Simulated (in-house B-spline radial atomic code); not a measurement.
**Bk⁵⁴⁺: excited configurations**

Aim: the energies of several excited configurations of Bk⁵⁴⁺ above a reference configuration, each from its own self-consistent run.

Method: Dirac-Hartree-Fock, average of configuration, Fermi nucleus, basis-set limit. Code: in-house B-spline radial atomic code version 1.

## Step 1: What is computed

- element: berkelium (Z = 97)
- charge: +54
- electrons: 43
- configuration: [Kr] 4d7
- Hamiltonian: Dirac-Coulomb
- nucleus: Fermi, rms radius 5.815 fm

Outer shells as boxes (Hund's rule):

[Kr] 4d7
```
[Kr] core
4d [↑↓][↑↓][↑ ][↑ ][↑ ]
```

The boxes draw the filling by Hund's rule, which heavy ions in jj coupling don't follow; these runs average over all states of the configuration.

The run's settings:

```ini
Z = 97
electrons = 43.0
configuration = [Kr] 4d7
hamiltonian = dirac
method = hf
spin_polarised = False
nucleus = fermi
rms_radius = 5.815319278795736
mass_number = 247
atomic_mass = 247.070305889
speed_of_light = 137.035999084
```

This reference run was done before. Its total energy is -30036.892567 hartree, and its levels are (the highest eight at most):

```tsv
orbital	occupation	energy (eV)	<r> (bohr)
3p3/2	4	-7784.04	0.1444
3d3/2	4	-7176.90	0.1243
3d5/2	6	-6940.65	0.1296
4s1/2	2	-4242.83	0.2746
4p1/2	2	-4057.11	0.2700
4p3/2	4	-3668.51	0.2979
4d3/2	2.8	-3393.32	0.2856
4d5/2	4.2	-3317.52	0.2933
```

## Step 2: Configuration [Kr] 4d6 5s1

The settings differ from step 1 so:

```diff
@@ -2,3 +2,3 @@
 electrons = 43.0
-configuration = [Kr] 4d7
+configuration = [Kr] 4d6 5s1
 hamiltonian = dirac
```

The program writes no log. Results of the run, from its result record (rounded, main fields):

```text
status: converged
iterations: 8
energy [hartree]: {"total": -30001.3179387, "kinetic": 38359.9568181, "nuclear": -73920.9713014, "coulomb": 5951.06178987, "exact_exchange": -391.365245312}
breit [hartree]: {"gaunt": 49.65618, "retardation": -5.114826, "frequency_dependence": -1.305462}
qed [hartree]: {"self_energy": 42.89605, "uehling": -11.6422, "wichmann_kroll": 0.6562633}
recoil [hartree]: 0.03869723
total_with_corrections [hartree]: -29926.1332331
orbitals [hartree, bohr; first row names the columns]:
  - ["name", "occ", "eps", "<r>"]
  - ["1s1/2", 2.0, -4976.9706, 0.012602]
  - ["2s1/2", 2.0, -1041.4748, 0.051985]
  - ["2p1/2", 2.0, -1008.8403, 0.041815]
  - ["2p3/2", 4.0, -824.96476, 0.052692]
  - ["3s1/2", 2.0, -346.25428, 0.13434]
  - ["3p1/2", 2.0, -331.63596, 0.1258]
  - ["3p3/2", 4.0, -287.23302, 0.14428]
  - ["3d3/2", 4.0, -264.96069, 0.12417]
  - ["3d5/2", 6.0, -256.26406, 0.12954]
  - ["4s1/2", 2.0, -156.71429, 0.27401]
  - ["4p1/2", 2.0, -149.81676, 0.26943]
  - ["4p3/2", 4.0, -135.46116, 0.29724]
  - ["4d3/2", 2.4, -125.47069, 0.28472]
  - ["4d5/2", 3.6, -122.66765, 0.29235]
  - ["5s1/2", 1.0, -87.411479, 0.47589]
sum_r [bohr^k]: {"-1": 762.2972, "1": 7.282468, "2": 1.953162}
energy_minus_base [hartree]: 35.5746286
energy_minus_base_with_corrections [hartree]: 35.6238066
```

Run time: 0.36 s. Hardware: 1 thread, shared host.

energy_minus_base is the energy less that of the reference run.

## Step 3: Run with [Kr] 4d6 6s1

The settings differ from step 2 so:

```diff
@@ -2,3 +2,3 @@
 electrons = 43.0
-configuration = [Kr] 4d6 5s1
+configuration = [Kr] 4d6 6s1
 hamiltonian = dirac
```

Results of the run:

```text
status: converged
iterations: 8
energy [hartree]: {"total": -29970.4877816, "kinetic": 38318.7391004, "nuclear": -73818.535211, "coulomb": 5920.07324896, "exact_exchange": -390.764919915}
breit [hartree]: {"gaunt": 49.60986, "retardation": -5.108582, "frequency_dependence": -1.306377}
qed [hartree]: {"self_energy": 42.85513, "uehling": -11.63071, "wichmann_kroll": 0.6556597}
recoil [hartree]: 0.03868349
total_with_corrections [hartree]: -29895.3741067
orbitals [hartree, bohr; first row names the columns]:
  - ["name", "occ", "eps", "<r>"]
  - ["1s1/2", 2.0, -4977.8816, 0.012602]
  - ["2s1/2", 2.0, -1042.2927, 0.051985]
  - ["2p1/2", 2.0, -1009.6874, 0.041813]
  - ["2p3/2", 4.0, -825.79437, 0.052689]
  - ["3s1/2", 2.0, -346.98202, 0.13433]
  - ["3p1/2", 2.0, -332.3881, 0.12578]
  - ["3p3/2", 4.0, -287.9688, 0.14425]
  - ["3d3/2", 4.0, -265.71666, 0.12414]
  - ["3d5/2", 6.0, -257.01525, 0.12951]
  - ["4s1/2", 2.0, -157.30103, 0.27386]
  - ["4p1/2", 2.0, -150.44004, 0.26925]
  - ["4p3/2", 4.0, -136.05877, 0.29691]
  - ["4d3/2", 2.4, -126.08831, 0.2844]
  - ["4d5/2", 3.6, -123.27814, 0.292]
  - ["6s1/2", 1.0, -56.574423, 0.7325]
sum_r [bohr^k]: {"-1": 761.2409, "1": 7.53453, "2": 2.295476}
energy_minus_base [hartree]: 66.4047857
energy_minus_base_with_corrections [hartree]: 66.3829331
```

Wall time 0.38 s (1 thread, shared host).

## Step 4: [Ar] 3d9 4s2 4p6 4d7 7d1

The settings differ from step 3 so:

```diff
@@ -2,3 +2,3 @@
 electrons = 43.0
-configuration = [Kr] 4d6 6s1
+configuration = [Ar] 3d9 4s2 4p6 4d7 7d1
 hamiltonian = dirac
```

Results of the run:

```text
status: converged
iterations: 8
energy [hartree]: {"total": -29813.8443517, "kinetic": 38153.9143187, "nuclear": -73388.4244964, "coulomb": 5803.62917651, "exact_exchange": -382.963350466}
breit [hartree]: {"gaunt": 49.29656, "retardation": -5.07631, "frequency_dependence": -1.30732}
qed [hartree]: {"self_energy": 42.82776, "uehling": -11.62301, "wichmann_kroll": 0.6552726}
recoil [hartree]: 0.03861939
total_with_corrections [hartree]: -29739.0327744
orbitals [hartree, bohr; first row names the columns]:
  - ["name", "occ", "eps", "<r>"]
  - ["1s1/2", 2.0, -4982.2412, 0.012602]
  - ["2s1/2", 2.0, -1046.4521, 0.051969]
  - ["2p1/2", 2.0, -1013.9196, 0.041798]
  - ["2p3/2", 4.0, -829.92793, 0.052659]
  - ["3s1/2", 2.0, -349.70164, 0.13401]
  - ["3p1/2", 2.0, -335.19903, 0.12543]
  - ["3p3/2", 4.0, -290.49415, 0.1438]
  - ["3d3/2", 3.6, -268.83789, 0.12343]
  - ["3d5/2", 5.4, -260.05729, 0.12874]
  - ["4s1/2", 2.0, -158.60564, 0.27278]
  - ["4p1/2", 2.0, -151.83737, 0.26797]
  - ["4p3/2", 4.0, -137.29094, 0.29547]
  - ["4d3/2", 2.8, -127.30808, 0.28288]
  - ["4d5/2", 4.2, -124.4544, 0.29048]
  - ["7d3/2", 0.4, -35.352412, 1.1159]
  - ["7d5/2", 0.6, -34.958943, 1.1291]
sum_r [bohr^k]: {"-1": 756.8066, "1": 8.056216, "2": 3.174074}
energy_minus_base [hartree]: 223.048216
energy_minus_base_with_corrections [hartree]: 222.724265
```

Wall time 0.5 s (1 thread, shared host).

Radial density 4πr²n(r) and radial functions P(r) = rR(r):

```tsv
r (bohr)	4πr²n	3d5/2	4d5/2	7d5/2
0.00136	44.31	0.0002	0.0001	0.0000
0.00207	70.17	0.0006	0.0004	0.0002
0.00315	103.2	0.0020	0.0013	0.0005
0.00480	136.4	0.0064	0.0042	0.0017
0.00730	154.8	0.0201	0.0133	0.0055
0.0111	147.7	0.0606	0.0400	0.0164
0.0169	135.2	0.1730	0.1135	0.0464
0.0257	159.8	0.4504	0.2925	0.1187
0.0391	189.3	1.0300	0.6519	0.2600
0.0595	155.0	1.9449	1.1507	0.4384
0.0905	162.3	2.7759	1.3314	0.4319
0.138	137.4	2.6345	0.3569	-0.0805
0.209	72.30	1.3922	-1.4980	-0.5948
0.319	64.39	0.3026	-2.0302	0.2320
0.485	7.970	0.0183	-0.7876	0.4498
0.738	0.7965	0.0001	-0.0700	-0.8723
1.12	1.227	0.0000	-0.0007	1.0894
1.71	0.2279	0.0000	0.0000	0.4887
2.60	5.815e-05	0.0000	0.0000	0.0080
3.95	9.623e-12	0.0000	0.0000	0.0000
```

On the record's full grid the radial density has clear maxima near r = 0.0073, 0.039, 0.11, 0.26, 1.4 bohr.

X-ray form factor of the spherical density:

```tsv
sinθ/λ (1/Å)	f (electrons)
0	43.000
0.1	42.771
0.2	42.132
0.3	41.206
0.4	40.121
0.6	37.722
0.8	34.963
1	31.819
1.4	25.635
1.8	20.706
2.5	15.443
4	9.757
6	5.608
```

## Step 5: [Ar] 3d10 4s2 4p5 4d7 5p1

The settings differ from step 4 so:

```diff
@@ -2,3 +2,3 @@
 electrons = 43.0
-configuration = [Ar] 3d9 4s2 4p6 4d7 7d1
+configuration = [Ar] 3d10 4s2 4p5 4d7 5p1
 hamiltonian = dirac
```

Results of the run:

```text
status: converged
iterations: 8
energy [hartree]: {"total": -29977.6896166, "kinetic": 38304.7622395, "nuclear": -73838.5949316, "coulomb": 5945.37476211, "exact_exchange": -389.231686647}
breit [hartree]: {"gaunt": 49.54068, "retardation": -5.102405, "frequency_dependence": -1.301077}
qed [hartree]: {"self_energy": 42.79107, "uehling": -11.61537, "wichmann_kroll": 0.6548045}
recoil [hartree]: 0.03864293
total_with_corrections [hartree]: -29902.6832642
orbitals [hartree, bohr; first row names the columns]:
  - ["name", "occ", "eps", "<r>"]
  - ["1s1/2", 2.0, -4977.4146, 0.012602]
  - ["2s1/2", 2.0, -1041.5618, 0.051985]
  - ["2p1/2", 2.0, -1008.9948, 0.041813]
  - ["2p3/2", 4.0, -825.07205, 0.052692]
  - ["3s1/2", 2.0, -346.28699, 0.13437]
  - ["3p1/2", 2.0, -331.68567, 0.12591]
  - ["3p3/2", 4.0, -287.28973, 0.14445]
  - ["3d3/2", 4.0, -265.052, 0.12417]
  - ["3d5/2", 6.0, -256.35706, 0.12955]
  - ["4s1/2", 2.0, -156.56654, 0.27404]
  - ["4p1/2", 1.6667, -149.96658, 0.26923]
  - ["4p3/2", 3.3333, -135.62009, 0.29689]
  - ["4d3/2", 2.8, -125.45176, 0.28473]
  - ["4d5/2", 4.2, -122.64908, 0.29229]
  - ["5p1/2", 0.33333, -84.291926, 0.47669]
  - ["5p3/2", 0.66667, -78.342863, 0.51444]
sum_r [bohr^k]: {"-1": 761.4474, "1": 7.309029, "2": 1.983745}
energy_minus_base [hartree]: 59.2029507
energy_minus_base_with_corrections [hartree]: 59.0737756
```

Wall time 0.42 s (1 thread, shared host).

## Step 6: Run with [Ar] 3d9 4s2 4p6 4d7 8f1

The settings differ from step 5 so:

```diff
@@ -2,3 +2,3 @@
 electrons = 43.0
-configuration = [Ar] 3d10 4s2 4p5 4d7 5p1
+configuration = [Ar] 3d9 4s2 4p6 4d7 8f1
 hamiltonian = dirac
```

Results of the run:

```text
status: converged
iterations: 8
energy [hartree]: {"total": -29803.9359942, "kinetic": 38143.5222262, "nuclear": -73356.67468, "coulomb": 5792.11461251, "exact_exchange": -382.898152804}
breit [hartree]: {"gaunt": 49.28291, "retardation": -5.073857, "frequency_dependence": -1.307273}
qed [hartree]: {"self_energy": 42.82772, "uehling": -11.62315, "wichmann_kroll": 0.6552801}
recoil [hartree]: 0.03861447
total_with_corrections [hartree]: -29729.1357452
orbitals [hartree, bohr; first row names the columns]:
  - ["name", "occ", "eps", "<r>"]
  - ["1s1/2", 2.0, -4982.5705, 0.012602]
  - ["2s1/2", 2.0, -1046.7631, 0.051968]
  - ["2p1/2", 2.0, -1014.2362, 0.041797]
  - ["2p3/2", 4.0, -830.23772, 0.052658]
  - ["3s1/2", 2.0, -349.9721, 0.134]
  - ["3p1/2", 2.0, -335.47281, 0.12542]
  - ["3p3/2", 4.0, -290.76247, 0.14379]
  - ["3d3/2", 3.6, -269.1124, 0.12342]
  - ["3d5/2", 5.4, -260.32976, 0.12873]
  - ["4s1/2", 2.0, -158.85267, 0.27275]
  - ["4p1/2", 2.0, -152.0849, 0.26794]
  - ["4p3/2", 4.0, -137.53543, 0.29543]
  - ["4d3/2", 2.8, -127.55271, 0.28285]
  - ["4d5/2", 4.2, -124.69802, 0.29045]
  - ["8f5/2", 0.42857, -25.257198, 1.5242]
  - ["8f7/2", 0.57143, -25.170574, 1.53]
sum_r [bohr^k]: {"-1": 756.4793, "1": 8.459331, "2": 4.385311}
energy_minus_base [hartree]: 232.956573
energy_minus_base_with_corrections [hartree]: 232.621295
```

Wall time 0.58 s (1 thread, shared host).

## Step 7: The excitation energies

| net move | configuration | energy above the reference (eV) | with Breit, QED, recoil (eV) | largest <r> (bohr) |
| --- | --- | --- | --- | --- |
| 4d → 5s | [Kr] 4d6 5s1 | 968.03 | 969.37 | 0.476 |
| 4p → 5p | [Ar] 3d10 4s2 4p5 4d7 5p1 | 1610.99 | 1607.48 | 0.514 |
| 4d → 6s | [Kr] 4d6 6s1 | 1806.97 | 1806.37 | 0.733 |
| 3d → 7d | [Ar] 3d9 4s2 4p6 4d7 7d1 | 6069.45 | 6060.64 | 1.13 |
| 3d → 8f | [Ar] 3d9 4s2 4p6 4d7 8f1 | 6339.07 | 6329.95 | 1.53 |

Quantum defects of the promoted electron, δ = n − ζ/√(−2ε) with ζ = 55 and ε its orbital energy in hartree:

| promotion | δ |
| --- | --- |
| 4d → 5s | 0.840 |
| 4p → 5p | 0.661 |
| 4d → 6s | 0.829 |
| 3d → 7d | 0.437 |
| 3d → 8f | 0.254 |

**Reading.** The energies run from 968.03 eV (4d → 5s) to 6339.07 eV (3d → 8f). Koopmans' estimate of the ionisation threshold is 3317.52 eV; 2 configurations exceed it by over 2 % and could autoionise. Of those tabulated, the defect is largest for 5s (0.84) and least for 8f (0.25); at this charge much of the defect is relativistic. Two partly filled shells share a symmetry and can mix in the average, which may lower the energy, for: 4p → 5p; 3d → 7d; 3d → 8f. These are averages over configurations, without correlation, not spectroscopic levels.
